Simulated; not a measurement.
# C on CuO (001), part 2 of 3

Aim: for CuO, compare the adsorption sites of C.

DFT PBE, scalar-relativistic, plane waves, PAW. The steps go on from the part before.

## Step 3: C put at a hollow (nearest Cu) site

input.yaml reads:

```yaml
crystal:
  lattice:
    - [2.948703264, 0.0, 0.0]
    - [-0.0081921837, 2.9486918841, 0.0]
    - [0.0, 0.0, 28.0147087045]
  atoms:
    - { symbol: O, position: [0.5, 0.5, 0.303412043] }
    - { symbol: Cu, position: [0.5, 0.0, 0.3493813066] }
    - { symbol: O, position: [0.5, 0.5, 0.3953505702] }
    - { symbol: Cu, position: [0.0, 0.5, 0.4413198338] }
    - { symbol: O, position: [0.5, 0.5, 0.4871901659] }
    - { symbol: Cu, position: [0.5, 0.0, 0.5331874235] }
    - { symbol: O, position: [0.5, 0.5, 0.5794245925] }
    - { symbol: Cu, position: [0.0, 0.5, 0.6213847819] }
    - { symbol: C, position: [0.5, 1.0, 0.6078204788] }
basis:
  ecutwfc: 420
kpoints:
  mp_grid: { grid: [10, 10, 1] }
hamiltonian:
  xc: pbe
scf:
  occupations: { method: gaussian, width: 0.1 }
output:
  forces: true
  eigenvalues: true
  write_density: true
  write_potential: true
  elf: true
  volumetric_format: npy
relax:
  adjacent_minimum: "off"
  f_tol: 0.03
  max_steps: 70
  constraints: [{ sites: [0, 1, 2, 3] }]
efield:
  axis: 3
  dipole_correction: true
  ramp_width: 0.04
```

Launch:

```
$ dft run input.yaml --threads 2 --pin off --max-ram 5120MiB --backend cpu --events-out ev --progress --plain --runs-dir out
```

The log of the run:

```text
Warning: RAYON_NUM_THREADS=2 ignored (pool sized by the plan → 2); use --threads N
Engine: dft, aarch64-unknown-linux-gnu
Pseudopotentials: kind: paw
Pseudopotential: O, paw, valence charge 6, recommended cutoff 420 eV (normal), O.paw
Pseudopotential: Cu, paw, valence charge 19, recommended cutoff 420 eV (normal), Cu.paw
Pseudopotential: C, paw, valence charge 4, recommended cutoff 420 eV (normal), C.paw
Functional definition: PBE
  parameter kappa = 0.804
  parameter beta = 0.06672455060314922
  exchange = pbe_x(kappa = kappa, mu = beta*pi^2/3)
  correlation = pbe_c(beta = beta)
Crystal: 9 atoms, lattice volume = 243.583 Å³
Basis set: ecut = 420 eV, 4625 PW (Γ), exchange–correlation on 40×40×384 points (8 copies of the dense FFT grid, shifted against one another)
Bands: 63, of which v1, the nominal top of the filled ones, is band 52 counted from 1 (51 counted from 0)
Symmetry: 2 space group operations
Space group: P2 (ITA 3), of the structure as read, at distance tolerance 6.2e-5 Å
k-points: 52 of 100
Non-local potential: O, projectors of the file, l = 0: 2, l = 1: 2, l = 2: 1
Non-local potential: Cu, projectors of the file, l = 0: 3, l = 1: 2, l = 2: 3, l = 3: 1
Non-local potential: C, projectors of the file, l = 0: 2, l = 1: 2, l = 2: 1
PAW form: soft (Blöchl's): semilocal exchange-correlation on the pseudo side does not see the compensation charge
PAW one-centre angular grid: O, 110 points (default); XC on 64 Gauss nodes
PAW one-centre angular grid: Cu, 590 points (default); XC on 64 Gauss nodes
PAW one-centre angular grid: C, 110 points (default); XC on 64 Gauss nodes
Initial density: superposition of atomic densities (neutral atoms: chi_scale 0, normalization atom), corrected by the library's trained network
Initial wavefunctions: pseudopotential atomic-orbital guess
Functional: x = pbe(κ = 0.804, μ = 0.2195149727645171), c = pbe(β = 0.06672455060314922)
SCF iter   1: F=—  HF=-29008.062372 eV  |F-HF|=—  |Δ(HF+E_count)|=         —  Δρ=3.58e-2  dr2=2.97e1  ethr=1.77e-3  p=0.151 e·Å  D=1.12e-1 V/Å  ΔV_dip=-3.14 eV  dr2_dipole=1.31e1  V_vac-E_F(+/−)=5.10/8.23 eV  ⟨swp⟩=7.5  Hψ=14276  notcnv=0  defer=63
efield: sawtooth ramp at fractional position 0.9424 (placed from the atoms, in the widest stretch of the axis that holds none; the zero of the levels goes with the place), width 0.0400; the density the first Hamiltonian is built on has a dipole p = 0.151 e·Å; the dipole correction subtracts the counter field D = 1.12e-1 V/Å, which shifts the + side's vacuum level by -3.14 eV against the − side's; the planar-averaged density in the ramp window peaks in size at 5.2e-6 e/Å³
preconditioner: auto → LDOS  [metal: Δε(μ)=0.021 eV  Ē_g=10.070 eV  σ=0.100 eV  W_gap=0.12  n_scr=56 (ndim 8)  ℏωp=20.2 eV  f_vac=0.596  D(μ)=5.12/eV (n_scr^D=16)  β→1.0]
SCF iter   2: F=—  HF=-29007.653242 eV  |F-HF|=—  |Δ(HF+E_count)|=   4.09e-1  Δρ=2.19e-2  dr2=1.73e0  ethr=1.77e-3  p=0.207 e·Å  D=1.54e-1 V/Å  ΔV_dip=-4.31 eV  dr2_dipole=2.78e-1  V_vac-E_F(+/−)=4.15/8.46 eV  ⟨swp⟩=2.4  Hψ=4226  notcnv=0  defer=130
SCF iter   3: F=—  HF=-29007.642739 eV  |F-HF|=—  |Δ(HF+E_count)|=   1.05e-2  Δρ=8.81e-3  dr2=5.11e-1  ethr=1.66e-3  p=0.199 e·Å  D=1.48e-1 V/Å  ΔV_dip=-4.14 eV  dr2_dipole=1.25e-2  V_vac-E_F(+/−)=4.32/8.46 eV  ⟨swp⟩=2.0  Hψ=3925  notcnv=0  defer=126
SCF iter   4: F=—  HF=-29007.654234 eV  |F-HF|=—  |Δ(HF+E_count)|=   1.15e-2  Δρ=3.94e-3  dr2=1.08e-1  ethr=4.91e-4  p=0.203 e·Å  D=1.51e-1 V/Å  ΔV_dip=-4.23 eV  dr2_dipole=3.03e-2  V_vac-E_F(+/−)=4.21/8.44 eV  ⟨swp⟩=2.0  Hψ=3499  notcnv=0  defer=126
SCF iter   5: F=—  HF=-29007.660000 eV  |F-HF|=—  |Δ(HF+E_count)|=   5.77e-3  Δρ=1.76e-3  dr2=2.16e-2  ethr=1.04e-4  p=0.201 e·Å  D=1.49e-1 V/Å  ΔV_dip=-4.19 eV  dr2_dipole=5.77e-3  V_vac-E_F(+/−)=4.27/8.46 eV  ⟨swp⟩=1.6  Hψ=3342  notcnv=0  defer=124
SCF iter   6: F=—  HF=-29007.660362 eV  |F-HF|=—  |Δ(HF+E_count)|=   3.61e-4  Δρ=8.09e-4  dr2=2.23e-3  ethr=2.07e-5  p=0.204 e·Å  D=1.52e-1 V/Å  ΔV_dip=-4.25 eV  dr2_dipole=2.55e-4  V_vac-E_F(+/−)=4.21/8.46 eV  ⟨swp⟩=1.8  Hψ=3650  notcnv=0  defer=124
SCF iter   7: F=—  HF=-29007.660567 eV  |F-HF|=—  |Δ(HF+E_count)|=   2.05e-4  Δρ=4.24e-4  dr2=9.30e-4  ethr=2.14e-6  p=0.205 e·Å  D=1.52e-1 V/Å  ΔV_dip=-4.26 eV  dr2_dipole=1.86e-4  V_vac-E_F(+/−)=4.20/8.46 eV  ⟨swp⟩=2.0  Hψ=3959  notcnv=0  defer=124
SCF iter   8: F=—  HF=-29007.660574 eV  |F-HF|=—  |Δ(HF+E_count)|=   6.81e-6  Δρ=8.46e-5  dr2=3.70e-5  ethr=8.94e-7  p=0.205 e·Å  D=1.52e-1 V/Å  ΔV_dip=-4.26 eV  dr2_dipole=1.33e-5  V_vac-E_F(+/−)=4.20/8.46 eV  ⟨swp⟩=1.0  Hψ=3169  notcnv=0  defer=124
SCF iter   9: F=-29007.660605 eV  HF=-29007.660610 eV  |F-HF|=4.54e-6  |Δ(HF+E_count)|=   3.62e-5  Δρ=5.14e-5  dr2=7.47e-6  ethr=2.16e-8  p=0.205 e·Å  D=1.52e-1 V/Å  ΔV_dip=-4.26 eV  dr2_dipole=2.26e-7  V_vac-E_F(+/−)=4.20/8.46 eV  ⟨swp⟩=24.6  Hψ=36755  notcnv=0
SCF 1 converged in 9 iterations: F = -29007.660605 eV  dr2 = 7.47e-6
relax step   1: F+E_penalty+E_count = -29007.66060517 eV  Δ(F+E_penalty+E_count) = +0.000e0 eV  max|allowed force component| = 2.609e0 eV/Å  Δτ_max = 0.0000 Å  (9 SCF iters, dr2 threshold 2.25e-5 eV, accepted)
[... from here on, the SCF cycles and remarks between the steps are left out ...]
relax step   2: F+E_penalty+E_count = -29008.07181303 eV  Δ(F+E_penalty+E_count) = -4.112e-1 eV  max|allowed force component| = 2.183e0 eV/Å  Δτ_max = 0.1237 Å  (8 SCF iters, dr2 threshold 1.00e-4 eV, accepted)
relax step   3: F+E_penalty+E_count = -29008.81751440 eV  Δ(F+E_penalty+E_count) = -7.457e-1 eV  max|allowed force component| = 1.343e0 eV/Å  Δτ_max = 0.1907 Å  (9 SCF iters, dr2 threshold 1.00e-4 eV, accepted)
relax step   4: F+E_penalty+E_count = -29009.13363955 eV  Δ(F+E_penalty+E_count) = -3.161e-1 eV  max|allowed force component| = 1.366e0 eV/Å  Δτ_max = 0.1946 Å  (8 SCF iters, dr2 threshold 1.00e-4 eV, accepted)
relax step   5: F+E_penalty+E_count = -29009.39051296 eV  Δ(F+E_penalty+E_count) = -2.569e-1 eV  max|allowed force component| = 1.187e0 eV/Å  Δτ_max = 0.1948 Å  (9 SCF iters, dr2 threshold 1.00e-4 eV, accepted)
relax step   6: F+E_penalty+E_count = -29009.65029037 eV  Δ(F+E_penalty+E_count) = -2.598e-1 eV  max|allowed force component| = 8.715e-1 eV/Å  Δτ_max = 0.2000 Å  (8 SCF iters, dr2 threshold 1.00e-4 eV, accepted)
relax step   7: F+E_penalty+E_count = -29009.75331544 eV  Δ(F+E_penalty+E_count) = -1.030e-1 eV  max|allowed force component| = 4.926e-1 eV/Å  Δτ_max = 0.1949 Å  (7 SCF iters, dr2 threshold 1.00e-4 eV, accepted)
relax step   8: F+E_penalty+E_count = -29009.75616269 eV  Δ(F+E_penalty+E_count) = -2.847e-3 eV  max|allowed force component| = 4.569e-1 eV/Å  Δτ_max = 0.1445 Å  (7 SCF iters, dr2 threshold 7.75e-5 eV, accepted)
relax step   9: F+E_penalty+E_count = -29009.77235131 eV  Δ(F+E_penalty+E_count) = -1.619e-2 eV  max|allowed force component| = 2.188e-2 eV/Å  Δτ_max = 0.0682 Å  (7 SCF iters, dr2 threshold 6.67e-5 eV, accepted)
relax step  10: F+E_penalty+E_count = -29009.77235409 eV  Δ(F+E_penalty+E_count) = -2.785e-6 eV  max|allowed force component| = 2.213e-2 eV/Å  Δτ_max = 0.0000 Å  (6 SCF iters, accepted)
WARN: The output density's exchange-correlation potential varies sharply where the density is thin. Do not read a vacuum level from v_tot or v_xc, or from such a field of the output density. On a cell that repeats whose density bears no net charge and no dipole along the vacuum's axis use v_es (v_loc + v_h of the components); under efield.dipole_correction with no amplitude use v_es + v_field, which holds any external_charges[].barrier, or the levels of the report's work_function block, which leave it out; under a non-zero efield.amplitude the vacuum is tilted and has no level; on a cell that repeats and bears such a dipole with no correction it is tilted too, and efield.dipole_correction with no amplitude gives each side of its ramp a level where efield: is served; in a cell that repeats whose density bears a net charge (total_charge, or a fill off its count) it is curved and has none; of a slab under crystal.periodic whose density bears no net charge use v_es, which has a level on each side, short of where the two are joined; of another it falls or rises all the way out and has none; of a slab beside external_charges read slab_vacuum_level instead, which it has where they leave it neutral. The grid or the basis barely resolves most such structure, and the values can differ between equally converged runs; as a rule a tighter scf.convergence.dr2_threshold does not remove it. Where the density itself ripples (under the LDA too) a higher basis.ecutwfc lessens it. The files hold the spikes' plane waves up to the density's cutoff. Files: v_tot_of_output_density and the like, and their columns of v_z.tsv (output.write_potential); v_xc_of_output_density and the like, and their columns of v_comp_z.tsv (output.write_potential_components). Measured: with its Gaussian average of σ = 0.25 Å subtracted twice, the exchange-correlation potential is over 0.1 eV at 10 of the grid points where the equally averaged density (valence and model cores) is under 1e-3 e/Å³, and 0.178 eV at the most among them, at an averaged density of 4.4e-7 e/Å³. The input density's (outcome.potential() and, of a run that writes arrays, v_tot and v_xc) is over 0.1 eV, so measured, at 58 points of its own thin density, 0.160 eV at the most. See output.write_potential in the manual, Limitations
SCF converged after 6 iterations
Free energy (F): -29009.772354 eV
Harris-Foulkes:  -29009.772354 eV  (|F-HF|=4.87e-8)
Internal energy: -29009.742086 eV  (E = F + TS)
E sigma→0 (E₀):  -29009.757220 eV
Entropy (-TS):   -0.030268 eV (-3.363 meV/atom)
Fermi energy:    -0.139394 eV
Dipole field:    D = 0.113454 V/Å  (p = 0.152722 e·Å, saw-weighted, corrected)
Work function:   Φ+ = 5.2793 eV   Φ− = 8.4577 eV
Levels:          The Fermi level and band energies are counted from a zero that moves with the ramp; work functions are not
--- Per-component energies (eV) ---
  E_band       = -2963.486004
  E_kinetic    = 1950.696008
  E_local      = -219943.782248  (includes V_loc(G=0)·N_el)
  E_nonlocal   = 1767.110979
  E_hartree    = 108035.363785
  E_xc         = -689.811425
  E_vxc        = -882.740303  (∫ρ·V_xc dr)
  E_paw        = -7361.258002  (= ΣΔE_a)
  E_vpaw       = -1918.183877  (= ΣTr[D̂ρ^β])
  E_aug_tail   = 0.010851  (compensation charges beyond the density's cutoff)
  E_efield     = 0.008663  (sawtooth field / dipole correction)
  E_vefield    = -7.329998  (∫n·V_field dr)
  E_ewald      = 87231.919303
  E_smearing   = -0.030268  (= −TS)
  E_closure    = 0.000000  (closes the sum)
  Σ components = -29009.772354   (vs F -29009.772354, Δ=0.00e0)
--- Forces (eV/Å), atoms counted from 1 ---
  atom   1  O     -0.00000000     0.00000000     2.19038863
  atom   2  Cu    -0.00000000     0.00000000    -1.90995686
  atom   3  O     -0.00000000     0.00000000    -0.25579461
  atom   4  Cu    -0.00000000     0.00000000    -0.01142077
  atom   5  O      0.00000000    -0.00000000    -0.02212624
  atom   6  Cu    -0.00000000     0.00000000     0.00073892
  atom   7  O     -0.00000000     0.00000000     0.00222575
  atom   8  Cu    -0.00000000     0.00000000    -0.00858737
  atom   9  C     -0.00000000     0.00000000     0.01454747
  max |Σ_I F_I| component: 1.49e-5 eV/Å
--- Band table (eV; the first three rows and the last of 52) ---
  k-point 0: bands = ["-113.1809", "-113.0919", "-112.8410", "-112.8302", "-70.6825", "-70.6691", "-70.6284", "-70.6252", "-70.3752", "-70.3460", "-70.3356", "-70.2866", "-70.2800", "-70.0066", "-69.9847", "-69.8897", "-19.6922", "-19.1211", "-18.3909", "-16.9720", "-11.8258", "-7.5160", "-5.9487", "-5.5270", "-5.4948", "-5.3448", "-4.3687", "-3.8752", "-3.8632", "-3.6073", "-3.5683", "-3.5314", "-3.3265", "-3.3013", "-3.2168", "-3.2002", "-2.9621", "-2.7838", "-2.7032", "-2.6856", "-2.5118", "-2.4452", "-2.4203", "-2.3823", "-2.3711", "-2.1469", "-1.7974", "-1.6232", "-1.2313", "-0.2810", "-0.1048", "-0.0469", "0.3732", "0.6628", "0.6899", "1.0083", "2.2523", "3.7422", "4.6601", "5.5191", "6.0496", "6.7628", "7.4475"]
[... 3 lines left out ...]
--- Relaxed structure (10 steps of the walk, 10 accepted, 0 SCFs on fresh bases) ---
  F+E_penalty+E_count = -29009.77235409 eV   max|allowed force component| = 2.213e-2 eV/Å
  atoms:
    - { symbol: O, position: [0.5000000000000001, 0.5000000000000001, 0.303412043] }
    - { symbol: Cu, position: [0.5, 0.0, 0.34938130660000005] }
    - { symbol: O, position: [0.5000000000000001, 0.5000000000000001, 0.3953505702] }
    - { symbol: Cu, position: [2.168404344971009e-19, 0.5000000000000001, 0.4413198338] }
    - { symbol: O, position: [0.5000000000000001, 0.5000000000000001, 0.4870164829633746] }
    - { symbol: Cu, position: [0.5, 7.38872807069514e-34, 0.5328597024145068] }
    - { symbol: O, position: [0.5000000000000001, 0.5000000000000001, 0.5768529579280328] }
    - { symbol: Cu, position: [2.168404344971009e-19, 0.5000000000000001, 0.636272959377945] }
    - { symbol: C, position: [0.5, 1.0000000000000002, 0.6471166531777164] }
```

Wall time 11 min (2 threads of Arm Neoverse V1, shared host); peak memory 0.87 GiB.

Step by step:

```
step  energy from step 1 (eV/cell)  largest force component (eV/Å)
   1                        0.0000                          2.6092
   2                       -0.4112                          2.1828
   3                       -1.1569                          1.3426
   4                       -1.4730                          1.3663
   5                       -1.7299                          1.1875
   6                       -1.9897                          0.8715
   7                       -2.0927                          0.4926
   8                       -2.0956                          0.4569
   9                       -2.1117                          0.0219
  10                       -2.1117                          0.0221
```

Step 1 is the start.

This gives work function 5.28 eV (top face), 8.46 eV (bottom face); dipole along +c 0.153 e·Å per cell.

Plane-averaged electrostatic potential energy of an electron across the slab, counted from the Fermi level:

z (Å), V (eV) and a bar:
```
     2.63       8.46 ##############################
     2.92       8.46 ##############################
     3.50       8.46 ##############################
     3.79       8.46 ##############################
     4.38       8.46 ##############################
     4.67       8.46 ##############################
     5.25       8.46 ##############################
     5.54       8.46 ##############################
     6.13       8.45 ##############################
     6.42       8.45 ##############################
     7.00       8.38 ##############################
     7.30       8.23 ##############################
     7.88       6.03 ###########################
     8.17       1.67 ######################
     8.75      -1.67 ##################
     9.05      -1.48 ##################
     9.63      -9.18 #########
     9.92      -9.59 #########
    10.51      -2.83 #################
    10.80      -3.40 ################
    11.38      -3.25 ################
    11.67      -3.01 #################
    12.26     -10.03 ########
    12.55      -9.56 #########
    13.13      -2.81 #################
    13.42      -3.75 ################
    14.01      -2.97 #################
    14.30      -3.46 ################
    14.88     -10.01 ########
    15.17      -8.76 ##########
    15.76      -2.82 #################
    16.05      -3.42 ################
    16.63       0.30 ####################
    16.93       1.33 ######################
    17.51     -10.65 ########
    17.80     -17.11 
    18.38     -11.33 #######
    18.68      -1.90 ##################
    19.26       4.12 #########################
    19.55       4.79 ##########################
    20.14       5.19 ##########################
    20.43       5.24 ##########################
    21.01       5.27 ##########################
    21.30       5.28 ##########################
    21.89       5.28 ##########################
    22.18       5.28 ##########################
    22.76       5.28 ##########################
    23.05       5.28 ##########################
    23.64       5.28 ##########################
    23.93       5.28 ##########################
```

Density in a lattice plane of the grid's cell (edges 2.95 and 28.01 Å, at 0.500 of the third edge), which holds O and Cu and C.

Ten even steps from ' ' (-0.01 e/Å³) to '@' (58.20 e/Å³):
```
            
            
            
            
            
            
            
            
..          
            
            
      ..    
@@..      ..
      ..    
            
            
            
            
            
            
```
Columns run along the first of these edges and rows up along the second, over one cell in 6 and 20 even steps from the bottom left corner. Atoms in the plane (fractional): O at (0.50, 0.30), Cu at (0.00, 0.35), O at (0.50, 0.40), O at (0.50, 0.49), Cu at (0.00, 0.53), O at (0.50, 0.58), C at (0.00, 0.65).

ELF in the same plane.

Ten even steps from '0' (0.00) to '9' (0.90):
```
000000
000000
000000
000000
000000
220002
186268
016861
414641
129792
002220
048584
941114
048584
001210
000000
000000
000000
000000
000000
```
Columns run along the first of these edges and rows up along the second, over one cell in 6 and 20 even steps from the bottom left corner. Atoms in the plane (fractional): O at (0.50, 0.30), Cu at (0.00, 0.35), O at (0.50, 0.40), O at (0.50, 0.49), Cu at (0.00, 0.53), O at (0.50, 0.58), C at (0.00, 0.65).

Both are smooth fields of the valence electrons: close to the nuclei they are not physical.

Outside the cores ELF peaks at 0.87 beside O, off the lines to its neighbours, 0.6 Å from O; 0.86 in the shell around C, 0.6 Å from C; 0.85 in the shell around O, 0.5 Å from O.

(Part 2 of 3 ends here.)
